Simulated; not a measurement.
**HgF: properties at the relaxed cell**

This session takes HgF and sets out to see whether it has a gap, which orbitals make up the states near it and how charge is shared, locate the band edges and the effective masses and compare with the cell as listed.

Program: an electronic-structure code. Level of theory: DFT PBE+D3(BJ), scalar-relativistic, plane waves, PAW. These are calculated values, not measurements.

2 further runs of the same task are left out: 2 set aside as unsound or not needed.

## Step 1: The structure to begin with

The structure is tetragonal, space group I4/mmm (No. 139). Conventional cell: a = 3.749 Å, b = 3.749 Å, c = 10.945 Å, α = 90.00°, β = 90.00°, γ = 90.00°. Hg (site symmetry 4mm) has 1 F at 2.15 Å as nearest neighbours. Around F (site symmetry 4mm) lie 1 Hg at 2.15 Å.

As a file:

```
Hg F
1.0
    -1.87475    1.87475    5.47226
     1.87475   -1.87475    5.47226
     1.87475    1.87475   -5.47226
Hg F
2 2
Direct
  0.11647 0.11647 0.00000
  0.88353 0.88353 0.00000
  0.31335 0.31335 0.00000
  0.68665 0.68665 0.00000
```

It is the result of an earlier relaxation at this level (volume 19.23 Å³/atom; gap on the mesh: 1.73 eV).

## Step 2: Bands, states and charges

input.yaml reads:

```yaml
crystal:
  lattice:
    - [-1.8747484385, 1.8747484385, 5.4722568064]
    - [1.8747484385, -1.8747484385, 5.4722568064]
    - [1.8747484385, 1.8747484385, -5.4722568064]
  atoms:
    - { symbol: Hg, position: [0.1164726398, 0.1164726398, 0.0] }
    - { symbol: Hg, position: [0.8835273602, 0.8835273602, 0.0] }
    - { symbol: F, position: [0.3133526765, 0.3133526765, 0.0] }
    - { symbol: F, position: [0.6866473235, 0.6866473235, 0.0] }
basis:
  ecutwfc: 420
kpoints:
  mp_grid: { grid: [10, 10, 10] }
  band_path:
    path:
      - [[0.0, 0.0, 0.0], [0.0, 0.0, 0.5], [0.25, 0.25, 0.25], [0.0, 0.5, 0.0], [0.0, 0.0, 0.0], [0.5, 0.5, -0.5], [0.27934223, 0.72065777, -0.27934223]]
      - [[-0.27934223, 0.27934223, 0.27934223], [0.0, 0.0, 0.0]]
      - [[0.0, 0.0, 0.5], [-0.05868445, 0.05868445, 0.5]]
      - [[0.5, 0.5, -0.05868445], [0.5, 0.5, -0.5]]
    npoints: 14
hamiltonian:
  xc: pbe
  dispersion: d3bj
scf:
  occupations: { method: gaussian, width: 0.02 }
  n_extra_bands: 10
output:
  forces: true
  stress: true
  eigenvalues: true
  populations: true
  dos: { projected: true, de: 0.02, nscf_kmesh: { grid: [15, 15, 15] } }
  bader: true
  write_density: true
  write_potential: true
  elf: true
  volumetric_format: npy
```

On the command line:

```sh
dft run input.yaml --threads 1 --pin off --max-ram 2560MiB --backend cpu --events-out ev --progress --plain --runs-dir out
```

Output:

```text
Warning: RAYON_NUM_THREADS=1 ignored (pool sized by the plan → 1); use --threads N
scf.n_extra_bands = 10 over 27 filled bands (N_el = 54.0): the run solves 37 bands
Engine: dft, x86_64-unknown-linux-gnu
Pseudopotentials: kind: paw
Pseudopotential: Hg, paw, valence charge 20, recommended cutoff 420 eV (normal), Hg.paw
Pseudopotential: F, paw, valence charge 7, recommended cutoff 420 eV (normal), F.paw
Functional definition: PBE
  parameter kappa = 0.804
  parameter beta = 0.06672455060314922
  exchange = pbe_x(kappa = kappa, mu = beta*pi^2/3)
  correlation = pbe_c(beta = beta)
Crystal: 4 atoms, lattice volume = 76.933 Å³
Basis set: ecut = 420 eV, 1511 PW (Γ), exchange–correlation on 90×90×90 points (8 copies of the dense FFT grid, shifted against one another)
Bands: 37, of which v1, the nominal top of the filled ones, is band 27 counted from 1 (26 counted from 0)
Symmetry: 16 space group operations
Space group: I4/mmm (ITA 139), of the structure as read, at distance tolerance 4.3e-5 Å
k-points: 102 of 1000
Non-local potential: Hg, projectors of the file, l = 0: 3, l = 1: 2, l = 2: 2, l = 3: 1
Non-local potential: F, projectors of the file, l = 0: 2, l = 1: 2, l = 2: 1
PAW form: soft (Blöchl's): semilocal exchange-correlation on the pseudo side does not see the compensation charge
PAW one-centre angular grid: Hg, 590 points (default); XC on 64 Gauss nodes
PAW one-centre angular grid: F, 110 points (default); XC on 64 Gauss nodes
Initial density: superposition of atomic densities (neutral atoms: chi_scale 0, normalization atom), corrected by the library's trained network
Initial wavefunctions: pseudopotential atomic-orbital guess
Functional: x = pbe(κ = 0.804, μ = 0.2195149727645171), c = pbe(β = 0.06672455060314922)
SCF iter   1: F=—  HF=-29243.669791 eV  |F-HF|=—  |Δ(HF+E_count)|=         —  Δρ=3.11e-3  dr2=5.19e-3  ethr=1.77e-3  ⟨swp⟩=6.2  Hψ=15600  notcnv=0  defer=31
preconditioner: auto → Resta (q_TF=auto, 2.572 Å⁻¹)  ε∞=3.7  [insulator: Δε(μ)=1.762 eV  Ē_g=15.857 eV  σ=0.020 eV  W_gap=1.00  n_scr=24 (ndim 8)  ℏωp=26.1 eV  f_vac=0.126  D(μ)=0.00/eV (n_scr^D=0)  ε∞_Penn≈3.7]
SCF iter   2: F=—  HF=-29243.671365 eV  |F-HF|=—  |Δ(HF+E_count)|=   1.57e-3  Δρ=1.26e-3  dr2=8.07e-4  ethr=9.62e-6  ⟨swp⟩=2.4  Hψ=7117  notcnv=0  defer=413
SCF iter   3: F=—  HF=-29243.671366 eV  |F-HF|=—  |Δ(HF+E_count)|=   6.58e-7  Δρ=4.78e-4  dr2=1.78e-4  ethr=1.49e-6  ⟨swp⟩=2.3  Hψ=5073  notcnv=0  defer=413
SCF iter   4: F=—  HF=-29243.671369 eV  |F-HF|=—  |Δ(HF+E_count)|=   3.13e-6  Δρ=1.61e-4  dr2=1.91e-5  ethr=3.29e-7  ⟨swp⟩=2.0  Hψ=4953  notcnv=0  defer=413
SCF iter   5: F=—  HF=-29243.671238 eV  |F-HF|=—  |Δ(HF+E_count)|=   1.31e-4  Δρ=6.55e-5  dr2=2.45e-6  ethr=3.53e-8  ⟨swp⟩=2.0  Hψ=5296  notcnv=0  defer=413
SCF iter   6: F=—  HF=-29243.671238 eV  |F-HF|=—  |Δ(HF+E_count)|=   7.80e-8  Δρ=1.46e-5  dr2=1.55e-7  ethr=4.54e-9  ⟨swp⟩=2.2  Hψ=4399  notcnv=0  defer=413
SCF iter   7: F=-29243.671238 eV  HF=-29243.671238 eV  |F-HF|=8.86e-9  |Δ(HF+E_count)|=   1.71e-7  Δρ=3.49e-6  dr2=9.94e-9  ethr=1.85e-10  ⟨swp⟩=13.2  Hψ=26232  notcnv=0
SCF 1 converged in 7 iterations: F = -29243.671238 eV  dr2 = 9.94e-9
NSCF: frozen V_eff on 130 k-points
NSCF: frozen V_eff on 288 k-points
SCF converged after 7 iterations
Free energy (F): -29243.671238 eV
Harris-Foulkes:  -29243.671238 eV  (|F-HF|=8.86e-9)
Internal energy: -29243.671238 eV  (E = F + TS)
E sigma→0 (E₀):  -29243.671238 eV
Fermi energy:    7.970284 eV
--- Per-component energies (eV) ---
  E_band       = -1001.897142
  E_kinetic    = 1617.486980
  E_local      = -7104.721673  (includes V_loc(G=0)·N_el)
  E_nonlocal   = 294.707678
  E_hartree    = 2966.008784
  E_xc         = -598.309542
  E_vxc        = -726.116743  (∫ρ·V_xc dr)
  E_paw        = -20290.244941  (= ΣΔE_a)
  E_vpaw       = -1015.275554  (= ΣTr[D̂ρ^β])
  E_aug_tail   = 0.005781  (compensation charges beyond the density's cutoff)
  E_ewald      = -6127.800652
  E_disp       = -0.803653  (pairwise vdW)
  E_smearing   = -0.000000  (= −TS)
  E_closure    = -0.000000  (closes the sum)
  Σ components = -29243.671238   (vs F -29243.671238, Δ=0.00e0)
--- Forces (eV/Å), atoms counted from 1 ---
  atom   1  Hg     0.00000000     0.00000000    -0.00441434
  atom   2  Hg     0.00000000     0.00000000     0.00441434
  atom   3  F     -0.00000000     0.00000000     0.00444337
  atom   4  F     -0.00000000     0.00000000    -0.00444337
  max |Σ_I F_I| component: 1.56e-17 eV/Å
--- Stress (GPa, compression-positive) ---
        0.014845       0.000000       0.000000
        0.000000       0.014845      -0.000000
        0.000000       0.000000       0.025606
  P = ⅓ Tr σ = 0.0184 GPa (0.184 kbar)
--- Band table (eV; the first three rows and the last of 102) ---
  k-point 0: bands = ["-105.3332", "-105.3246", "-53.9867", "-53.8170", "-53.7610", "-53.7610", "-53.7461", "-53.7461", "-14.0877", "-13.7520", "0.6954", "2.2836", "2.2836", "2.5030", "2.6699", "2.6811", "2.6811", "2.9572", "2.9801", "3.1839", "3.8458", "3.9302", "4.9222", "5.1814", "5.1814", "5.2389", "5.2389", "11.0382", "13.5150", "16.6637", "16.6637", "19.4630", "19.9798", "20.0027", "20.0027", "20.0917", "22.8925"]
  k-point 1: bands = ["-105.3332", "-105.3246", "-53.9867", "-53.8170", "-53.7612", "-53.7611", "-53.7463", "-53.7462", "-14.0672", "-13.7626", "0.7143", "2.2173", "2.2593", "2.5331", "2.5560", "2.6457", "2.8185", "2.8638", "2.9366", "3.2082", "3.8857", "3.8987", "4.6987", "5.1752", "5.2418", "5.3445", "5.7687", "11.1332", "13.6872", "15.7889", "15.8496", "18.2028", "19.0996", "21.0962", "21.1298", "21.4599", "23.4611"]
  k-point 2: bands = ["-105.3332", "-105.3246", "-53.9865", "-53.8171", "-53.7617", "-53.7616", "-53.7467", "-53.7466", "-14.0142", "-13.7915", "0.7586", "2.0119", "2.2156", "2.4004", "2.6447", "2.6868", "2.6999", "2.8330", "2.9616", "3.2726", "3.8692", "3.9625", "4.7928", "5.1466", "5.2345", "5.6977", "6.3490", "11.3849", "13.8225", "14.4282", "15.0908", "16.9864", "17.4822", "21.1929", "23.0146", "23.3045", "23.6067"]
  k-point 101: bands = ["-105.3332", "-105.3246", "-53.9858", "-53.8180", "-53.7613", "-53.7613", "-53.7458", "-53.7458", "-14.0778", "-13.7577", "0.8942", "1.8879", "1.8879", "2.0012", "2.4158", "2.7621", "3.0098", "3.1293", "3.1935", "3.4341", "3.4341", "4.7504", "4.7504", "5.0927", "5.2516", "5.2516", "6.2982", "8.8375", "15.7587", "16.9032", "16.9032", "19.0487", "19.2340", "20.2139", "20.2139", "21.1026", "21.1093"]
--- Löwdin populations: 4 sites ---
  site symbol       q [e]
     0     Hg     19.1527
     1     Hg     19.1527
     2      F      7.6969
     3      F      7.6969
  spilling = 0.005570 (of n_electrons = 54.000000)
--- Bader charges: 4 sites ---
  site symbol  charge [e]  shift [e]
     0     Hg      0.6831     0.0004
     1     Hg      0.6831     0.0004
     2      F     -0.6831     0.0004
     3      F     -0.6831     0.0004
  estimated error of the sums over rays = 1.3e-4 e
```

It took 38 s on 1 thread of AMD EPYC 9R45 (Zen 5), shared host; peak memory 0.84 GiB.

Per atom:

```
atom  Löwdin electrons  Bader charge (e)  Bader volume (Å³)
 Hg1             19.15             +0.68               24.7
 Hg2             19.15             +0.68               24.7
  F3              7.70             -0.68               13.8
  F4              7.70             -0.68               13.8
```

The Löwdin counts miss 0.30 of the 54 electrons, which the atomic orbitals do not span, so they are no charges.

From bands.tsv, the levels nearest the gap at the path's corners, in eV from the valence-band top:

```tsv
point	band 24	band 25	band 26	band 27	band 28	band 29	band 30	band 31
Γ	-1.92	-1.92	-1.86	-1.86	3.94	6.41	9.56	9.56
X	-2.05	-2.01	-1.84	-0.05	4.49	5.28	5.59	8.26
P	-2.02	-2.02	-1.86	-0.04	4.44	5.44	5.44	8.43
N	-1.57	-1.50	-1.26	-0.11	3.54	4.79	6.55	9.98
Γ	-1.92	-1.92	-1.86	-1.86	3.94	6.41	9.56	9.56
M	-2.01	-1.85	-1.85	-0.80	1.74	8.66	9.80	9.80
S	-1.66	-1.48	-0.99	-0.24	3.74	4.15	7.43	9.66
S0	-1.66	-1.48	-0.99	-0.24	3.74	4.15	7.43	9.66
Γ	-1.92	-1.92	-1.86	-1.86	3.94	6.41	9.56	9.56
X	-2.05	-2.01	-1.84	-0.05	4.49	5.28	5.59	8.26
R	-1.99	-1.81	-1.72	-0.02	4.38	5.27	5.66	8.37
G	-1.99	-1.81	-1.72	-0.02	4.38	5.27	5.66	8.37
M	-2.01	-1.85	-1.85	-0.80	1.74	8.66	9.80	9.80
```

Highest filled and lowest empty level along the path:

```
distance (1/Å)  highest filled (eV)  lowest empty (eV)
          0.00                -1.86               3.94
          0.34                -1.06               4.13
          0.68                -0.41               4.51
          1.02                -0.09               4.53
          1.23                -0.04               4.48
          1.31                -0.04               4.47
          1.39                -0.04               4.45
          1.47                -0.04               4.44
          1.71                -0.04               4.26
          1.95                -0.06               3.89
          2.19                -0.10               3.58
          2.44                -0.18               3.63
          2.69                -0.67               3.85
          2.94                -1.34               3.91
          3.20                -1.86               3.94
          3.36                -1.86               3.47
          3.52                -1.63               2.60
          3.69                -0.93               1.86
          3.88                -0.80               1.78
          4.09                -0.74               2.11
          4.30                -0.55               2.80
          4.51                -0.24               3.74
          4.71                -0.17               4.00
          4.98                -0.72               4.29
          5.24                -1.46               4.01
          5.45                -0.05               4.49
          5.49                -0.04               4.48
          5.52                -0.04               4.45
          5.56                -0.02               4.41
          5.66                 0.00               4.25
          5.96                -0.25               3.32
          6.26                -0.68               2.27
          6.56                -0.80               1.76
```

States per cell in windows of 1 eV, from dos.tsv and pdos.tsv (zero at the valence-band top):

| from | to | total | Hg 6s | Hg 5d | F 2p |
| --- | --- | --- | --- | --- | --- |
| -6 | -5 | 3.53 | 0.04 | 3.03 | 0.46 |
| -5 | -4 | 10.95 | 0.19 | 9.04 | 1.68 |
| -4 | -3 | 5.92 | 0.57 | 4.31 | 1.00 |
| -3 | -2 | 3.92 | 0.33 | 0.86 | 2.62 |
| -2 | -1 | 5.83 | 0.16 | 1.00 | 4.59 |
| -1 | 0 | 1.79 | 0.87 | 0.10 | 0.73 |
| 0 | 1 | 0.06 | 0.04 | 0.00 | 0.01 |
| 1 | 2 | 0.02 | 0.01 | 0.00 | 0.00 |
| 2 | 3 | 0.27 | 0.18 | 0.02 | 0.05 |
| 3 | 4 | 0.97 | 0.61 | 0.04 | 0.16 |
| 4 | 5 | 1.24 | 0.62 | 0.04 | 0.15 |
| 5 | 6 | 1.00 | 0.04 | 0.00 | 0.03 |
| 6 | 7 | 0.83 | 0.01 | 0.00 | 0.01 |

A further 22 or so states lie below the table's range.

Axes a, b and c in the maps are those of this run's conventional cell (a, b, c = 3.749, 3.749, 10.945 Å).

Density in a lattice plane of the grid's cell (edges 3.75 and 10.94 Å, at 0.000 of the third edge), which holds Hg and F.

Values in e/Å³, 12 rows by 6 columns:
```
11.61  3.63  0.22  0.04  0.22  3.63
 7.07  2.12  0.15  0.04  0.15  2.12
 1.28  0.39  0.05  0.02  0.05  0.39
10.52  1.53  0.09  0.04  0.09  1.52
 0.12  0.06  0.04  0.04  0.04  0.06
 0.01  0.01  0.02  0.03  0.02  0.01
 0.12  0.06  0.04  0.04  0.04  0.06
10.52  1.52  0.09  0.04  0.09  1.53
 1.28  0.39  0.05  0.02  0.05  0.39
 7.07  2.12  0.15  0.04  0.15  2.12
11.61  3.63  0.22  0.04  0.22  3.63
 0.58  0.32  0.09  0.03  0.09  0.32
```
Columns run along the first of these edges and rows up along the second, over one cell in 6 and 12 even steps from the bottom left corner. Atoms in the plane (fractional): Hg at (0.00, 0.12), Hg at (0.00, 0.88), F at (0.00, 0.31), F at (0.00, 0.69).

ELF in the same plane.

Ten even steps from ' ' (0.00) to '@' (0.80):
```
++==--::  ::--==
@@**++::  ::++**
##**==..  ..==**
--::..      ..::
%%**::      ::**
**@@**      **@@
@@@@==      ==@@
**==          ==
                
                
                
**==          ==
@@@@==      ==@@
**@@**      **@@
%%**::      ::**
--::..      ..::
##**==..  ..==**
@@**++::  ::++**
++==--::  ::--==
====--..  ..--==
```
Columns run along the first of these edges and rows up along the second, over one cell in 8 and 20 even steps from the bottom left corner. Atoms in the plane (fractional): Hg at (0.00, 0.12), Hg at (0.00, 0.88), F at (0.00, 0.31), F at (0.00, 0.69).

Both are smooth fields of the valence electrons: close to the nuclei they are not physical.

Outside the cores ELF peaks at 0.83 in the shell around F, 0.6 Å from F.

## Step 3: Seeking the band edges over the whole zone

input.yaml reads:

```yaml
crystal:
  lattice:
    - [-1.8747484385, 1.8747484385, 5.4722568064]
    - [1.8747484385, -1.8747484385, 5.4722568064]
    - [1.8747484385, 1.8747484385, -5.4722568064]
  atoms:
    - { symbol: Hg, position: [0.1164726398, 0.1164726398, 0.0] }
    - { symbol: Hg, position: [0.8835273602, 0.8835273602, 0.0] }
    - { symbol: F, position: [0.3133526765, 0.3133526765, 0.0] }
    - { symbol: F, position: [0.6866473235, 0.6866473235, 0.0] }
basis:
  ecutwfc: 420
kpoints:
  mp_grid: { grid: [10, 10, 10] }
  band_path: { path: [VBM, CBM], npoints: 2 }
hamiltonian:
  xc: pbe
  dispersion: d3bj
scf:
  occupations: { method: gaussian, width: 0.02 }
output:
  forces: false
  stress: false
  eigenvalues: true
checkpoint:
  read: start.run
  write: ck
  compress: false
  write_wavefunctions: false
  write_every: 100000
```

On the command line:

```sh
dft run input.yaml --threads 1 --pin off --max-ram 2560MiB --backend cpu --events-out ev --progress --plain --runs-dir out
```

Output, shortened:

```text
[...]
SCF converged after 3 iterations
Free energy (F): -29243.671416 eV
[...]
E sigma→0 (E₀):  -29243.671416 eV
Fermi energy:    7.970313 eV
[...]
--- Band table (eV; the first three rows and the last of 102) ---
[...]
```

Run time: 7.6 s. Hardware: 1 thread of AMD EPYC 9R45 (Zen 5), shared host; peak memory 0.58 GiB.

start.run is the saved state of the run that this one goes on from.

(Continued in part 2 of 2.)
